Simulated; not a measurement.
# KPbO3 (Pm-3m): settings compared

Aim: see how the results for KPbO3 move with the level of theory and the settings. Levels: LDA, PBEsol, r2SCAN. Tasks: relaxation of cell and atoms.

Everything below comes from runs of the program. Logs are shortened: lines on timing, memory, paths and dates and some standing lists are left out, and cuts for length are marked.

**1. The crystal as given**

Symmetry: Pm-3m, No. 221, cubic system. Conventional cell: a = 4.361 Å, b = 4.361 Å, c = 4.361 Å, α = 90.00°, β = 90.00°, γ = 90.00°. Around Pb (site symmetry m-3m) lie 6 O at 2.18 Å. Around K (site symmetry m-3m) lie 12 O at 3.08 Å. O (site symmetry 4/mmm) is surrounded by 2 Pb at 2.18 Å.

The cell comes from a database or a generator and needn't be the stable form of this composition.

**2. Relaxation of cell and atoms, LDA**

input.yaml

```yaml
crystal:
  lattice:
    - [4.360784, 0.0, 0.0]
    - [0.0, 4.360784, 0.0]
    - [0.0, 0.0, 4.360784]
  atoms:
    - { symbol: Pb, position: [0.5, 0.5, 0.5] }
    - { symbol: K, position: [0.0, 0.0, 0.0] }
    - { symbol: O, position: [0.0, 0.5, 0.5] }
    - { symbol: O, position: [0.5, 0.0, 0.5] }
    - { symbol: O, position: [0.5, 0.5, 0.0] }
hamiltonian:
  xc: lda
  pseudopotentials: { kind: paw }
kpoints:
  mp_grid: { grid: [6, 6, 6] }
scf:
  occupations: { method: fermi_dirac, width: 0.05 }
output:
  forces: true
  stress: true
  eigenvalues: true
  write_density: true
  write_potential: true
  elf: true
  volumetric_format: npy
relax:
  f_tol: 0.01
  max_steps: 40
  cell: { stress_tol: 0.05 }
```

Potentials or basis: built-in PAW.

Launch:

```sh
$ dft run input.yaml --threads 2 --pin off --max-ram 5632MiB --backend cpu --events-out ev --progress --plain --runs-dir out
```

Log:

```text
Warning: RAYON_NUM_THREADS=2 ignored (pool sized by the plan → 2); use --threads N
Engine: dft, aarch64-unknown-linux-gnu
Pseudopotentials: kind: paw
Pseudopotential: Pb, paw, valence charge 14, recommended cutoff 420 eV (normal), Pb.paw
Pseudopotential: K, paw, valence charge 9, recommended cutoff 420 eV (normal), K.paw
Pseudopotential: O, paw, valence charge 6, recommended cutoff 420 eV (normal), O.paw
Functional definition: SPW92
  exchange = slater_x
  correlation = pw_c
Crystal: 5 atoms, lattice volume = 82.927 Å³
Basis set: ecut = 420 eV, 1647 PW (Γ)
Bands: 26, of which v1, the nominal top of the filled ones, is band 21 counted from 1 (20 counted from 0)
Symmetry: 48 space group operations
Space group: Pm-3m (ITA 221), of the structure as read, at distance tolerance 4.4e-5 Å
k-points: 20 of 216
Non-local potential: Pb, projectors of the file, l = 0: 2, l = 1: 2, l = 2: 2, l = 3: 2
Non-local potential: K, projectors of the file, l = 0: 3, l = 1: 2, l = 2: 2
Non-local potential: O, projectors of the file, l = 0: 2, l = 1: 2, l = 2: 1
PAW form: soft (Blöchl's): semilocal exchange-correlation on the pseudo side does not see the compensation charge
PAW frozen core: Pb, regenerated for the run's functional, and the local potential with it (the file was generated under x = pbe(κ = 0.804, μ = 0.2195149727645171), c = pbe(β = 0.06672455060314922))
PAW frozen core: K, regenerated for the run's functional, and the local potential with it (the file was generated under x = pbe(κ = 0.804, μ = 0.2195149727645171), c = pbe(β = 0.06672455060314922))
PAW frozen core: O, regenerated for the run's functional, and the local potential with it (the file was generated under x = pbe(κ = 0.804, μ = 0.2195149727645171), c = pbe(β = 0.06672455060314922))
PAW one-centre angular grid: Pb, 590 points (default); XC on 64 Gauss nodes
PAW one-centre angular grid: K, 110 points (default); XC on 64 Gauss nodes
PAW one-centre angular grid: O, 110 points (default); XC on 64 Gauss nodes
Initial density: superposition of atomic densities (neutral atoms: chi_scale 0, normalization atom), corrected by the library's trained network
Initial wavefunctions: pseudopotential atomic-orbital guess
Functional: x = slater, c = lda
SCF iter   1: F=—  HF=-14760.631112 eV  |F-HF|=—  |Δ(HF+E_count)|=         —  Δρ=2.03e-2  dr2=2.65e-1  ethr=1.77e-3  ⟨swp⟩=6.2  Hψ=2638  notcnv=0
preconditioner: auto → LDOS  [metal: Δε(μ)=0.018 eV  Ē_g=15.369 eV  σ=0.050 eV  W_gap=0.09  n_scr=18 (ndim 8)  ℏωp=25.5 eV  f_vac=0.035  D(μ)=5.76/eV (n_scr^D=80)  β→1.0]
SCF iter   2: F=—  HF=-14760.554419 eV  |F-HF|=—  |Δ(HF+E_count)|=   7.67e-2  Δρ=4.90e-3  dr2=1.13e-2  ethr=6.47e-4  ⟨swp⟩=2.9  Hψ=1051  notcnv=0  defer=16
SCF iter   3: F=—  HF=-14760.555478 eV  |F-HF|=—  |Δ(HF+E_count)|=   1.06e-3  Δρ=2.00e-3  dr2=2.34e-3  ethr=2.76e-5  ⟨swp⟩=2.0  Hψ=1008  notcnv=0  defer=16
SCF iter   4: F=—  HF=-14760.554602 eV  |F-HF|=—  |Δ(HF+E_count)|=   8.76e-4  Δρ=3.94e-4  dr2=9.73e-5  ethr=5.71e-6  ⟨swp⟩=2.0  Hψ=952  notcnv=0  defer=16
SCF iter   5: F=—  HF=-14760.554585 eV  |F-HF|=—  |Δ(HF+E_count)|=   1.74e-5  Δρ=4.32e-5  dr2=8.98e-7  ethr=2.37e-7  ⟨swp⟩=2.0  Hψ=905  notcnv=0  defer=16
SCF iter   6: F=-14760.554585 eV  HF=-14760.554585 eV  |F-HF|=2.58e-9  |Δ(HF+E_count)|=   2.46e-9  Δρ=8.75e-6  dr2=5.26e-8  ethr=2.44e-10  ⟨swp⟩=14.6  Hψ=4247  notcnv=0
SCF 1 converged in 6 iterations: F = -14760.554585 eV  dr2 = 5.26e-8
  Residual-converged pass: ⟨swp⟩=1.1  Hψ=602  notcnv=0  max |occ|·‖R‖ = 6.9e-9 eV (tolerance 1.0e-8 eV)  dr2=5.26e-8  dr2_onsite=4.30e-9  max |Δocc| = 6.8e-10
relax step   1: F+E_penalty+E_count = -14760.55458472 eV  Δ(F+E_penalty+E_count) = +0.000e0 eV  max|allowed force component| = 6.056e-28 eV/Å  Δτ_max = 0.0000 Å  P = -7.546 GPa  Ω = 82.927 Å³  (6 SCF iters, dr2 threshold 1.00e-7 eV, accepted)
Crystal: 5 atoms, lattice volume = 75.187 Å³
Basis set: ecut = 420 eV, 1419 PW (Γ)
Initial density: handed on by an earlier stage of this run
Initial wavefunctions: those handed on with the density
iter 1 solved again at ethr=1.53e-4 eV; its pass at ethr=3.10e-3 eV (dr2=6.25e-2 eV) is discarded
SCF iter   1: F=—  HF=-14760.806796 eV  |F-HF|=—  |Δ(HF+E_count)|=         —  Δρ=1.01e-2  dr2=6.25e-2  ethr=1.53e-4  ⟨swp⟩=1.8  Hψ=3349  notcnv=0
preconditioner: auto → LDOS  [metal: Δε(μ)=0.004 eV  Ē_g=16.961 eV  σ=0.050 eV  W_gap=0.02  n_scr=18 (ndim 8)  ℏωp=27.4 eV  f_vac=0.017  D(μ)=6.33/eV (n_scr^D=80)  β→1.0]
SCF iter   2: F=—  HF=-14760.786698 eV  |F-HF|=—  |Δ(HF+E_count)|=   2.01e-2  Δρ=3.20e-3  dr2=3.54e-3  ethr=1.52e-4  ⟨swp⟩=3.1  Hψ=1072  notcnv=0
SCF iter   3: F=—  HF=-14760.786320 eV  |F-HF|=—  |Δ(HF+E_count)|=   3.78e-4  Δρ=1.01e-3  dr2=5.45e-4  ethr=8.64e-6  ⟨swp⟩=2.0  Hψ=1039  notcnv=0
[... 19 lines left out ...]
SCF iter   3: F=—  HF=-14760.766081 eV  |F-HF|=—  |Δ(HF+E_count)|=   8.42e-6  Δρ=2.89e-5  dr2=2.82e-7  ethr=3.99e-8  ⟨swp⟩=2.0  Hψ=683  notcnv=0
SCF iter   4: F=—  HF=-14760.766081 eV  |F-HF|=—  |Δ(HF+E_count)|=   5.37e-7  Δρ=1.06e-5  dr2=6.76e-8  ethr=6.88e-10  ⟨swp⟩=2.5  Hψ=779  notcnv=0
SCF iter   5: F=—  HF=-14760.766081 eV  |F-HF|=—  |Δ(HF+E_count)|=   1.58e-8  Δρ=1.34e-6  dr2=8.76e-10  ethr=1.65e-10  ⟨swp⟩=2.1  Hψ=785  notcnv=0
SCF iter   6: F=-14760.766081 eV  HF=-14760.766081 eV  |F-HF|=2.91e-11  |Δ(HF+E_count)|=  3.89e-10  Δρ=3.10e-7  dr2=4.42e-11  ethr=1.00e-12  ⟨swp⟩=7.4  Hψ=3480  notcnv=0
SCF 4 converged in 6 iterations: F = -14760.766081 eV  dr2 = 4.42e-11
relax step   4: F+E_penalty+E_count = -14760.76608095 eV  Δ(F+E_penalty+E_count) = +1.965e-2 eV  max|allowed force component| = 1.721e-29 eV/Å  Δτ_max = 0.0000 Å  P = -0.495 GPa  Ω = 75.290 Å³  stress off target by 4.95e-1 GPa  SCF on the basis re-selected at this cell (its energy is not comparable with the rows above)  (6 SCF iters)
basis re-selected at this cell: Δ(F+E_penalty+E_count) = +1.965e-2 eV, ΔP = -0.467 GPa vs the last step (what re-selecting the basis moved, of the pressure what is left beyond the Pulay correction that the steps carried, after the strain that the cell walked since its last selection, with what the two solves' SCF thresholds leave and, on support functions, any second-order correction that the steps lacked; it is no measure of the basis error at this ecutwfc). This SCF's stress stands 4.95e-1 GPa from its target on what of the cell is left free (relax.cell.stress_tol is 5.00e-2 GPa) and its largest allowed force component is 1.72e-29 eV/Å (relax.f_tol is 1.00e-2 eV/Å): not within both, so this SCF does not close the relaxation
Crystal: 5 atoms, lattice volume = 74.928 Å³
iter 1 solved again at ethr=5.06e-7 eV; its pass at ethr=3.10e-3 eV (dr2=2.07e-4 eV) is discarded
SCF iter   1: F=—  HF=-14760.768195 eV  |F-HF|=—  |Δ(HF+E_count)|=         —  Δρ=5.40e-4  dr2=1.73e-4  ethr=5.06e-7  ⟨swp⟩=2.9  Hψ=2901  notcnv=0
preconditioner: auto → LDOS  [metal: Δε(μ)=0.014 eV  Ē_g=16.954 eV  σ=0.050 eV  W_gap=0.07  n_scr=18 (ndim 8)  ℏωp=27.5 eV  f_vac=0.019  D(μ)=6.06/eV (n_scr^D=80)  β→1.0]
SCF iter   2: F=—  HF=-14760.768144 eV  |F-HF|=—  |Δ(HF+E_count)|=   5.08e-5  Δρ=1.96e-4  dr2=1.13e-5  ethr=4.21e-7  ⟨swp⟩=2.0  Hψ=909  notcnv=0
SCF iter   3: F=—  HF=-14760.768142 eV  |F-HF|=—  |Δ(HF+E_count)|=   1.86e-6  Δρ=5.02e-5  dr2=1.41e-6  ethr=2.75e-8  ⟨swp⟩=2.0  Hψ=927  notcnv=0
SCF iter   4: F=-14760.768142 eV  HF=-14760.768142 eV  |F-HF|=1.38e-7  |Δ(HF+E_count)|=   3.21e-7  Δρ=1.53e-5  dr2=1.64e-7  ethr=1.22e-9  ⟨swp⟩=12.8  Hψ=4248  notcnv=0
SCF 5 converged in 4 iterations: F = -14760.768142 eV  dr2 = 1.64e-7
  Residual-converged pass: ⟨swp⟩=1.1  Hψ=601  notcnv=0  max |occ|·‖R‖ = 7.1e-9 eV (tolerance 1.0e-8 eV)  dr2=1.64e-7  dr2_onsite=1.18e-8  max |Δocc| = 6.4e-11
relax step   5: F+E_penalty+E_count = -14760.76814198 eV  Δ(F+E_penalty+E_count) = -2.061e-3 eV  max|allowed force component| = 1.675e-29 eV/Å  Δτ_max = 0.0000 Å  P = +0.010 GPa  Ω = 74.928 Å³  energy of the carried Pulay correction = +1.512e-3 eV  (4 SCF iters, dr2 threshold 5.00e-7 eV, accepted)
iter 1 solved again at ethr=9.35e-9 eV; its pass at ethr=3.10e-3 eV (dr2=3.84e-6 eV) is discarded
SCF iter   1: F=—  HF=-14760.767012 eV  |F-HF|=—  |Δ(HF+E_count)|=         —  Δρ=3.31e-5  dr2=1.86e-7  ethr=9.35e-9  ⟨swp⟩=4.5  Hψ=4458  notcnv=0
preconditioner: auto → LDOS  [metal: Δε(μ)=0.014 eV  Ē_g=16.953 eV  σ=0.050 eV  W_gap=0.07  n_scr=18 (ndim 8)  ℏωp=27.5 eV  f_vac=0.019  D(μ)=6.05/eV (n_scr^D=80)  β→1.0]
SCF iter   2: F=—  HF=-14760.767012 eV  |F-HF|=—  |Δ(HF+E_count)|=   2.24e-7  Δρ=1.14e-5  dr2=6.24e-8  ethr=4.54e-10  ⟨swp⟩=2.0  Hψ=932  notcnv=0
SCF iter   3: F=—  HF=-14760.767012 eV  |F-HF|=—  |Δ(HF+E_count)|=   2.04e-8  Δρ=3.35e-6  dr2=5.79e-9  ethr=1.52e-10  ⟨swp⟩=2.0  Hψ=933  notcnv=0
SCF iter   4: F=—  HF=-14760.767012 eV  |F-HF|=—  |Δ(HF+E_count)|=   1.22e-9  Δρ=9.54e-7  dr2=4.43e-10  ethr=1.41e-11  ⟨swp⟩=2.0  Hψ=910  notcnv=0
SCF iter   5: F=-14760.767012 eV  HF=-14760.767012 eV  |F-HF|=2.55e-11  |Δ(HF+E_count)|=  1.31e-10  Δρ=2.10e-7  dr2=2.43e-11  ethr=1.00e-12  ⟨swp⟩=7.4  Hψ=3179  notcnv=0
SCF 6 converged in 5 iterations: F = -14760.767012 eV  dr2 = 2.43e-11
relax step   6: F+E_penalty+E_count = -14760.76701216 eV  Δ(F+E_penalty+E_count) = +1.130e-3 eV  max|allowed force component| = 9.098e-30 eV/Å  Δτ_max = 0.0000 Å  P = -0.010 GPa  Ω = 74.928 Å³  stress off target by 1.00e-2 GPa  SCF on the basis re-selected at this cell (its energy is not comparable with the rows above)  (5 SCF iters)
basis re-selected at this cell: Δ(F+E_penalty+E_count) = +1.130e-3 eV, ΔP = -0.020 GPa vs the last step (what re-selecting the basis moved, of the pressure what is left beyond the Pulay correction that the steps carried, after the strain that the cell walked since its last selection, with what the two solves' SCF thresholds leave and, on support functions, any second-order correction that the steps lacked; it is no measure of the basis error at this ecutwfc). This SCF's stress stands 1.00e-2 GPa from its target on what of the cell is left free (relax.cell.stress_tol is 5.00e-2 GPa) and its largest allowed force component is 9.10e-30 eV/Å (relax.f_tol is 1.00e-2 eV/Å): within both
SCF converged after 5 iterations
Free energy (F): -14760.767012 eV
Harris-Foulkes:  -14760.767012 eV  (|F-HF|=2.55e-11)
Internal energy: -14760.721355 eV  (E = F + TS)
E sigma→0 (E₀):  -14760.744183 eV
Entropy (-TS):   -0.045658 eV (-9.132 meV/atom)
Fermi energy:    5.805474 eV
--- Per-component energies (eV) ---
  E_band       = -155.593583
  E_kinetic    = 1066.144865
  E_local      = -2639.870976  (includes V_loc(G=0)·N_el)
  E_nonlocal   = 525.831260
  E_hartree    = 979.351185
  E_xc         = -563.835920
  E_vxc        = -570.057763  (∫ρ·V_xc dr)
  E_paw        = -11298.358110  (= ΣΔE_a)
  E_vpaw       = -496.350629  (= ΣTr[D̂ρ^β])
  E_aug_tail   = 0.007409  (compensation charges beyond the density's cutoff)
  E_ewald      = -2830.461618
  E_core_change = 0.470551  (= ΣΔE_core)
  E_smearing   = -0.045658  (= −TS)
  E_closure    = -0.000000  (closes the sum)
  Σ components = -14760.767012   (vs F -14760.767012, Δ=0.00e0)
--- Forces (eV/Å), atoms counted from 1 ---
  atom   1  Pb    -0.00000000    -0.00000000     0.00000000
  atom   2  K      0.00000000     0.00000000    -0.00000000
  atom   3  O      0.00000000    -0.00000000    -0.00000000
  atom   4  O     -0.00000000    -0.00000000     0.00000000
  atom   5  O     -0.00000000    -0.00000000     0.00000000
  max |Σ_I F_I| component: 1.76e-29 eV/Å
--- Stress (GPa, compression-positive) ---
       -0.010017       0.000000       0.000000
        0.000000      -0.010017      -0.000000
        0.000000      -0.000000      -0.010017
  P = ⅓ Tr σ = -0.0100 GPa (-0.100 kbar)
--- Band table (eV; the first three rows and the last of 20) ---
  k-point 0: bands = ["-20.8768", "-11.7286", "-11.7286", "-11.5196", "-8.9167", "-8.9167", "-8.9167", "-6.2744", "-6.2744", "-4.6063", "-4.6063", "-4.6063", "1.5392", "1.5392", "1.5392", "4.7704", "5.1892", "5.1892", "5.1892", "5.2224", "5.2224", "5.2224", "12.6893", "13.9060", "13.9060", "15.9574"]
  k-point 1: bands = ["-20.8739", "-11.7266", "-11.6574", "-11.3694", "-8.9294", "-8.9294", "-8.9164", "-6.8049", "-6.2728", "-4.5927", "-4.5927", "-4.5717", "1.3411", "1.5751", "1.5751", "4.4048", "5.1014", "5.1642", "5.1642", "5.2108", "5.2108", "6.4218", "13.0793", "14.1829", "14.1881", "16.0102"]
  k-point 2: bands = ["-20.8680", "-11.7225", "-11.6476", "-10.7529", "-8.9544", "-8.9544", "-8.9157", "-7.9705", "-6.2694", "-4.5654", "-4.5654", "-4.5319", "1.1208", "1.6462", "1.6462", "4.0762", "4.9350", "5.1133", "5.1133", "5.1925", "5.1925", "8.4581", "13.7615", "14.7851", "15.0191", "16.0626"]
  k-point 19: bands = ["-20.8483", "-10.1109", "-10.1109", "-10.1109", "-9.5305", "-9.5305", "-9.0215", "-9.0215", "-9.0215", "-4.6903", "-4.6903", "-4.6903", "-3.5551", "4.2827", "4.2827", "4.2827", "6.0067", "6.0067", "6.0357", "6.0357", "6.0357", "12.6424", "12.6424", "12.6424", "13.1378", "15.7348"]
--- Relaxed structure (4 steps of the walk, 4 accepted, 2 SCFs on fresh bases) ---
  F+E_penalty+E_count = -14760.76701216 eV   max|allowed force component| = 9.098e-30 eV/Å   (the final SCF, on the basis selected at the relaxed cell)
  cell:  # Å, volume = 74.9279 Å³
    - [4.2158106785881175, -3.562970397116386e-33, 1.0271626370065257e-33]
    - [-3.562970397116386e-33, 4.2158106785881175, 0.0]
    - [1.0271626370065257e-33, 0.0, 4.2158106785881175]
  atoms:
    - { symbol: Pb, position: [0.5, 0.5, 0.5] }
    - { symbol: K, position: [-6.477498660275224e-34, 3.533181087405838e-34, -5.888635145695475e-35] }
    - { symbol: O, position: [2.355454058278299e-34, 0.5, 0.5] }
    - { symbol: O, position: [0.5, -2.3554540582776522e-34, 0.5] }
    - { symbol: O, position: [0.5, 0.5, 5.88863514568744e-35] }
```

Wall time 11 s (2 threads of Arm Neoverse V1, shared host); peak memory 0.37 GiB.

Results:

| Quantity | Value |
| --- | --- |
| Free energy | -14760.7670 eV |
| Relaxed volume | 14.99 Å³/atom |
| Relaxed cell | a = 4.216 Å, b = 4.216 Å, c = 4.216 Å, α = 90.00°, β = 90.00°, γ = 90.00° |
| Space group after relaxing (to 0.05 Å) | Pm-3m (No. 221) |
| Energy gained by relaxing | 42.5 meV/atom |
| Ionic steps | 6 |
| Pressure after relaxing | 0.0 GPa |
| Band gap on the k mesh | none (metal or under the smearing width) |

Step by step:
| step | energy change (eV) | largest force (eV/Å) | volume (Å³) |
| --- | --- | --- | --- |
| 1 | 0.0000 | 0.0000 | 82.93 |
| 2 | -0.2316 | 0.0000 | 75.19 |
| 3 | -0.2311 | 0.0000 | 75.29 |
| 4 | -0.2115 | 0.0000 | 75.29 |
| 5 | -0.2136 | 0.0000 | 74.93 |
| 6 | -0.2124 | 0.0000 | 74.93 |

Final structure:
```yaml
crystal:
  lattice:
    - [4.21581, 0.00000, 0.00000]
    - [0.00000, 4.21581, 0.00000]
    - [0.00000, 0.00000, 4.21581]
  atoms:
    - { symbol: Pb, position: [0.50000, 0.50000, 0.50000] }
    - { symbol: K, position: [0.00000, 0.00000, 0.00000] }
    - { symbol: O, position: [0.00000, 0.50000, 0.50000] }
    - { symbol: O, position: [0.50000, 0.00000, 0.50000] }
    - { symbol: O, position: [0.50000, 0.50000, 0.00000] }
```

Caveat: the plane-wave basis is chosen anew once the cell has moved, so the energies of steps on either side of that aren't comparable; the pressure holds a Pulay correction of +0.7 GPa for the finite cutoff; an odd number of electrons without spin polarisation forces a metal; a magnetic or distorted state may lie lower; the PAW data sets come from PBE, with cores solved anew for the run's functional, which leaves a small shift of forces and pressure. The run has no spin-orbit coupling, so splittings on Pb are missing.

(Part 1 of 2 ends here.)
